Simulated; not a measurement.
# C₉H₁₇NZr: single points with varied inputs, part 2 of 2

Gaussian basis; the settings change from run to run.

**7. MP2/def2-SVPD**

Contents of in.yaml:

```yaml
crystal:
  periodic: [false, false, false]
  atoms:
    - {symbol: C, position_ang: [-1.737247, -2.123450, 0.410893]}
    - {symbol: N, position_ang: [-0.982216, -1.045345, 0.993740]}
    - {symbol: C, position_ang: [-0.641698, -1.281201, 2.372414]}
    - {symbol: Zr, position_ang: [-0.136976, 0.442398, -0.112985]}
    - {symbol: C, position_ang: [-1.633385, 0.980762, -1.697971]}
    - {symbol: C, position_ang: [-0.000417, 2.234775, 1.232565]}
    - {symbol: C, position_ang: [1.537371, 0.776178, -2.031061]}
    - {symbol: C, position_ang: [2.177694, 1.249934, -0.872797]}
    - {symbol: C, position_ang: [2.361928, 0.155419, 0.001674]}
    - {symbol: C, position_ang: [1.850442, -1.000256, -0.624813]}
    - {symbol: C, position_ang: [1.324405, -0.611752, -1.874641]}
    - {symbol: H, position_ang: [-1.944205, -1.927686, -0.646274]}
    - {symbol: H, position_ang: [-1.202607, -3.084248, 0.476435]}
    - {symbol: H, position_ang: [-2.708328, -2.254344, 0.910157]}
    - {symbol: H, position_ang: [-1.538591, -1.354452, 3.004566]}
    - {symbol: H, position_ang: [-0.035512, -0.460775, 2.770318]}
    - {symbol: H, position_ang: [-0.071273, -2.214399, 2.502776]}
    - {symbol: H, position_ang: [-1.420002, 1.951083, -2.160899]}
    - {symbol: H, position_ang: [-1.746237, 0.253219, -2.508746]}
    - {symbol: H, position_ang: [-2.606787, 1.065086, -1.192965]}
    - {symbol: H, position_ang: [0.774621, 2.189037, 2.004976]}
    - {symbol: H, position_ang: [0.154113, 3.164685, 0.673256]}
    - {symbol: H, position_ang: [-0.970807, 2.316834, 1.743694]}
    - {symbol: H, position_ang: [1.235851, 1.367727, -2.882268]}
    - {symbol: H, position_ang: [2.459358, 2.272234, -0.670644]}
    - {symbol: H, position_ang: [2.815745, 0.198682, 0.981651]}
    - {symbol: H, position_ang: [1.843991, -1.998637, -0.212901]}
    - {symbol: H, position_ang: [0.840808, -1.261520, -2.590159]}
basis:
  gaussian: {orbitals: def2-SVPD}
hamiltonian: {xc: {name: HF}}
correlation: {method: mp2}
output: {forces: true}
```

Command:

```bash
dft run in.yaml --threads 11 --pin off --events-out ev --progress --plain --max-ram 174080MiB --backend cuda --devices 0, --max-vram 75GiB
```

Log:

```text
Functional definition: HF
  name "HF"
  cite "Fock, Z. Phys. 61, 126 (1930) doi:10.1007/BF01340294"
  parent pbe
  exchange = exact_x
  correlation = 0
3676 factors; integrals over basis functions are off by at most 1.1e-3 eV
mean field evaluation 1: about -12274.5119 eV, gradient 5.6e1 eV
mean field evaluation 2: about -12275.3323 eV, gradient 5.6e1 eV
mean field evaluation 4: about -12283.8159 eV, gradient 7.0e0 eV
mean field evaluation 8: about -12283.9780 eV, gradient 5.0e-1 eV
mean field -12283.97927222 eV, -451.4279118739 hartree, gradient 2.6e-6 eV, S^2 0.000000; 0 other end points of the search recorded, 0 dependent functions left out
10 core orbitals not correlated: weight in the atoms' cores, before any rotation towards them, 1.000 or more for the frozen orbitals, at most 0.000 for the correlated occupied ones
reference -12283.97927222 eV, -451.4279118739 hartree; 35, 35 occupied and 325, 325 virtual orbitals, 3676 factors
second order -49.07113267 eV of doubles, -0.00000000 eV of singles
the calculation of the forces begins
mean field evaluation 16: about -12283.0650 eV, gradient 2.7e0 eV
Total energy: -12333.05040490 eV, -453.2312427381 hartree
Atom 0 at    -1.737247    -2.123450     0.410893 Å, force    -0.118890    -0.101726    -0.145249 eV/Å
Atom 1 at    -0.982216    -1.045345     0.993740 Å, force     0.132614     0.336219    -0.218156 eV/Å
Atom 2 at    -0.641698    -1.281201     2.372414 Å, force     0.072136     0.045620     0.195324 eV/Å
Atom 3 at    -0.136976     0.442398    -0.112985 Å, force     0.238824    -0.211848    -0.042687 eV/Å
Atom 4 at    -1.633385     0.980762    -1.697971 Å, force     0.113847    -0.051683     0.112338 eV/Å
Atom 5 at    -0.000417     2.234775     1.232565 Å, force    -0.000816    -0.139804    -0.093471 eV/Å
Atom 6 at     1.537371     0.776178    -2.031061 Å, force    -0.207834     0.242888    -0.380278 eV/Å
Atom 7 at     2.177694     1.249934    -0.872797 Å, force     0.088925     0.460371     0.159243 eV/Å
Atom 8 at     2.361928     0.155419     0.001674 Å, force     0.121761     0.049651     0.462283 eV/Å
Atom 9 at     1.850442    -1.000256    -0.624813 Å, force    -0.069435    -0.423466     0.212376 eV/Å
Atom 10 at     1.324405    -0.611752    -1.874641 Å, force    -0.290553    -0.255956    -0.284482 eV/Å
Atom 11 at    -1.944205    -1.927686    -0.646274 Å, force    -0.029091     0.062653    -0.229152 eV/Å
Atom 12 at    -1.202607    -3.084248     0.476435 Å, force     0.126740    -0.169767     0.023314 eV/Å
Atom 13 at    -2.708328    -2.254344     0.910157 Å, force    -0.180991    -0.019197     0.114061 eV/Å
Atom 14 at    -1.538591    -1.354452     3.004566 Å, force    -0.184463    -0.021996     0.107955 eV/Å
Atom 15 at    -0.035512    -0.460775     2.770318 Å, force     0.133853     0.187830     0.062924 eV/Å
Atom 16 at    -0.071273    -2.214399     2.502776 Å, force     0.110726    -0.182075    -0.004969 eV/Å
Atom 17 at    -1.420002     1.951083    -2.160899 Å, force     0.076906     0.236185    -0.084341 eV/Å
Atom 18 at    -1.746237     0.253219    -2.508746 Å, force     0.002737    -0.198924    -0.179573 eV/Å
Atom 19 at    -2.606787     1.065086    -1.192965 Å, force    -0.208272     0.017990     0.134688 eV/Å
Atom 20 at     0.774621     2.189037     2.004976 Å, force     0.200331    -0.047375     0.171512 eV/Å
Atom 21 at     0.154113     3.164685     0.673256 Å, force     0.030721     0.202004    -0.164254 eV/Å
Atom 22 at    -0.970807     2.316834     1.743694 Å, force    -0.226807     0.002270     0.100210 eV/Å
Atom 23 at     1.235851     1.367727    -2.882268 Å, force    -0.080419     0.179916    -0.275764 eV/Å
Atom 24 at     2.459358     2.272234    -0.670644 Å, force     0.105379     0.317199     0.058755 eV/Å
Atom 25 at     2.815745     0.198682     0.981651 Å, force     0.156142     0.007904     0.296939 eV/Å
Atom 26 at     1.843991    -1.998637    -0.212901 Å, force     0.020056    -0.317715     0.118441 eV/Å
Atom 27 at     0.840808    -1.261520    -2.590159 Å, force    -0.134125    -0.207166    -0.227985 eV/Å
Dipole moment:     0.105751    -0.361601     0.095817 e Å
```

Run time: 5 s. Hardware: 1 × H100 with 11 threads of AMD EPYC 7R13, shared host.

Largest force 0.497 eV/Å, dipole 1.87 D.

**8. rPW86-PBE/def2-mTZVPP**

This run has charge -1, multiplicity 2, D3(BJ) with three-body dispersion, relativity set to none.

in.yaml, as its differences from that of step 7:

```diff
@@ -32,5 +32,6 @@
 basis:
-  gaussian: {orbitals: def2-SVPD}
-hamiltonian: {xc: {name: HF}}
-correlation: {method: mp2}
+  gaussian: {orbitals: def2-mTZVPP}
+total_charge: -1
+magnetization: {spin_polarized: true, initial_magnetization: 1}
+hamiltonian: {xc: {name: rPW86-PBE}, dispersion: d3bjatm, pseudopotentials: {relativity: none}}
 output: {forces: true}
```

Launched as before.

Log, shortened:

```text
Functional definition: rPW86-PBE
  name "rPW86-PBE"
  cite "Murray, Lee & Langreth, J. Chem. Theory Comput. 5, 2754 (2009) doi:10.1021/ct900365q"
  cite "Perdew, Burke & Ernzerhof, Phys. Rev. Lett. 77, 3865 (1996) doi:10.1103/PhysRevLett.77.3865"
  parent pbe
[...]
3117 factors; their error is unknown
[...]
mean field -12413.42550874 eV, -456.1849733243 hartree, gradient 2.6e-8 eV, S^2 0.751620; 10 other end points of the search recorded, 0 dependent functions left out
[...]
reference -12413.42575364 eV, -456.1849823241 hartree; 46, 45 occupied and 267, 268 virtual orbitals, 3117 factors
Total energy: -12414.29840833 eV, -456.2170517923 hartree
Atom 0 at    -1.737247    -2.123450     0.410893 Å, force    -0.041131     0.031510     0.008341 eV/Å
Atom 1 at    -0.982216    -1.045345     0.993740 Å, force    -0.723325    -0.441361     0.755056 eV/Å
[...]
Atom 18 at    -1.746237     0.253219    -2.508746 Å, force    -0.025983    -0.359678    -0.369642 eV/Å
Atom 19 at    -2.606787     1.065086    -1.192965 Å, force    -0.197516     0.094892    -0.051333 eV/Å
Atom 20 at     0.774621     2.189037     2.004976 Å, force     0.319912     0.020058     0.327913 eV/Å
Atom 21 at     0.154113     3.164685     0.673256 Å, force    -0.039068     0.210233     0.026640 eV/Å
Atom 22 at    -0.970807     2.316834     1.743694 Å, force    -0.173673     0.070863     0.075722 eV/Å
Atom 23 at     1.235851     1.367727    -2.882268 Å, force    -0.098084     0.116962    -0.128418 eV/Å
Atom 24 at     2.459358     2.272234    -0.670644 Å, force    -0.002994     0.186704     0.042019 eV/Å
Atom 25 at     2.815745     0.198682     0.981651 Å, force     0.172254     0.016606     0.196110 eV/Å
Atom 26 at     1.843991    -1.998637    -0.212901 Å, force    -0.019645    -0.159501     0.065070 eV/Å
Atom 27 at     0.840808    -1.261520    -2.590159 Å, force    -0.114518    -0.144968    -0.191070 eV/Å
Dipole moment:    -0.023387    -0.415945     0.279960 e Å
```

Run time: 23 s. Hardware: 1 × H100 with 11 threads of AMD EPYC 7R13, shared host.

Largest force 1.240 eV/Å, ⟨S²⟩ 0.752.

**9. r2SCAN50/def2-SVPD**

Set apart from the defaults: unrestricted orbitals, high accuracy, the search for lower states set to off.

in.yaml, as its differences from that of step 8:

```diff
@@ -32,6 +32,7 @@
 basis:
-  gaussian: {orbitals: def2-mTZVPP}
-total_charge: -1
-magnetization: {spin_polarized: true, initial_magnetization: 1}
-hamiltonian: {xc: {name: rPW86-PBE}, dispersion: d3bjatm, pseudopotentials: {relativity: none}}
+  gaussian: {orbitals: def2-SVPD}
+magnetization: {spin_polarized: true, initial_magnetization: 0}
+hamiltonian: {xc: {name: r2SCAN50}}
+accuracy: high
+scf: {lower_state_search: off}
 output: {forces: true}
```

The command is unchanged.

Log, shortened:

```text
Functional definition: r2SCAN50
  name "r2SCAN50"
  cite "Bursch, Neugebauer, Ehlert & Grimme, J. Chem. Phys. 156, 134105 (2022) doi:10.1063/5.0086040"
  cite "Furness, Kaplan, Ning, Perdew & Sun, J. Phys. Chem. Lett. 11, 8208 (2020) doi:10.1021/acs.jpclett.0c02405"
  cite "Furness, Kaplan, Ning, Perdew & Sun, J. Phys. Chem. Lett. 11, 9248 (2020) doi:10.1021/acs.jpclett.0c03077"
  parent r2scan
[...]
7603 factors; integrals over basis functions are off by at most 1.4e-8 eV
[...]
mean field -12364.56140296 eV, -454.3892505582 hartree, gradient 6.3e-8 eV, S^2 0.000000; 0 other end points of the search recorded, 0 dependent functions left out
[...]
reference -12364.56140753 eV, -454.3892507260 hartree; 45, 45 occupied and 325, 325 virtual orbitals, 7603 factors
Total energy: -12364.56140753 eV, -454.3892507260 hartree
[...]
Atom 20 at     0.774621     2.189037     2.004976 Å, force    -0.039350     0.000337    -0.039979 eV/Å
Atom 21 at     0.154113     3.164685     0.673256 Å, force    -0.015214    -0.047990     0.035949 eV/Å
Atom 22 at    -0.970807     2.316834     1.743694 Å, force     0.068735     0.019159    -0.023112 eV/Å
Atom 23 at     1.235851     1.367727    -2.882268 Å, force     0.002670    -0.009329     0.016216 eV/Å
Atom 24 at     2.459358     2.272234    -0.670644 Å, force    -0.008097    -0.016596    -0.002448 eV/Å
Atom 25 at     2.815745     0.198682     0.981651 Å, force    -0.005984    -0.001454    -0.024394 eV/Å
Atom 26 at     1.843991    -1.998637    -0.212901 Å, force    -0.006227     0.021384    -0.005374 eV/Å
Atom 27 at     0.840808    -1.261520    -2.590159 Å, force     0.014776     0.014107     0.014002 eV/Å
Dipole moment:     0.117871    -0.305174     0.064987 e Å
Checks for a lower state left out: stability, starts, cluster_reference, orbital_swaps, neighbouring_geometries, increment
```

Wall time 14 s (1 × H100 with 11 threads of AMD EPYC 7R13, shared host).

Largest force 0.290 eV/Å, dipole 1.60 D, ⟨S²⟩ 0.000.

**10. All runs side by side**

```csv
level,charge,multiplicity,geometry,functions,energy (eV),time
PBE-QIDH/def2-SVP,1,2,"relaxed, point charge",256,-12343.462,81 s
PBE/def2-TZVPD,0,3,relaxed,563,-12368.780,96 s
RPBE/def2-mTZVPP,0,3,relaxed,313,-12383.728,24 s
wB97X-V/x2c-TZVPPall,0,3,shaken,627,-109004.325,25 s
revPBE/def2-mTZVP,0,1,shaken,274,-12381.840,9.5 s
MP2/def2-SVPD,0,1,relaxed,370,-12333.050,5 s
rPW86-PBE/def2-mTZVPP,-1,2,relaxed,313,-12414.298,23 s
r2SCAN50/def2-SVPD,0,1,relaxed,370,-12364.561,14 s
```

**11. Results**

The summary covers parts 1 to 2.

| quantity | value |
| --- | --- |
| runs | 8 |
| quickest | MP2/def2-SVPD, 5 s |
| slowest | PBE/def2-TZVPD, 96 s |
| spread of total energies, same state and geometry | 31.5 eV |
| dipole, same state and geometry | 1.60 to 1.87 D |

**Reading.** PBE/def2-TZVPD took 19 times as long as MP2/def2-SVPD. The jobs differ in tasks and options as well as level. Total energies at one charge and spin differ by 32 eV between levels, so only differences within one level mean anything. At the PBE0-D4/def2-TZVP geometry and in the same state, runs without warnings or point charges leave forces up to 0.50 eV/Å (MP2/def2-SVPD), against 4.2 eV/Å where the atoms were moved.
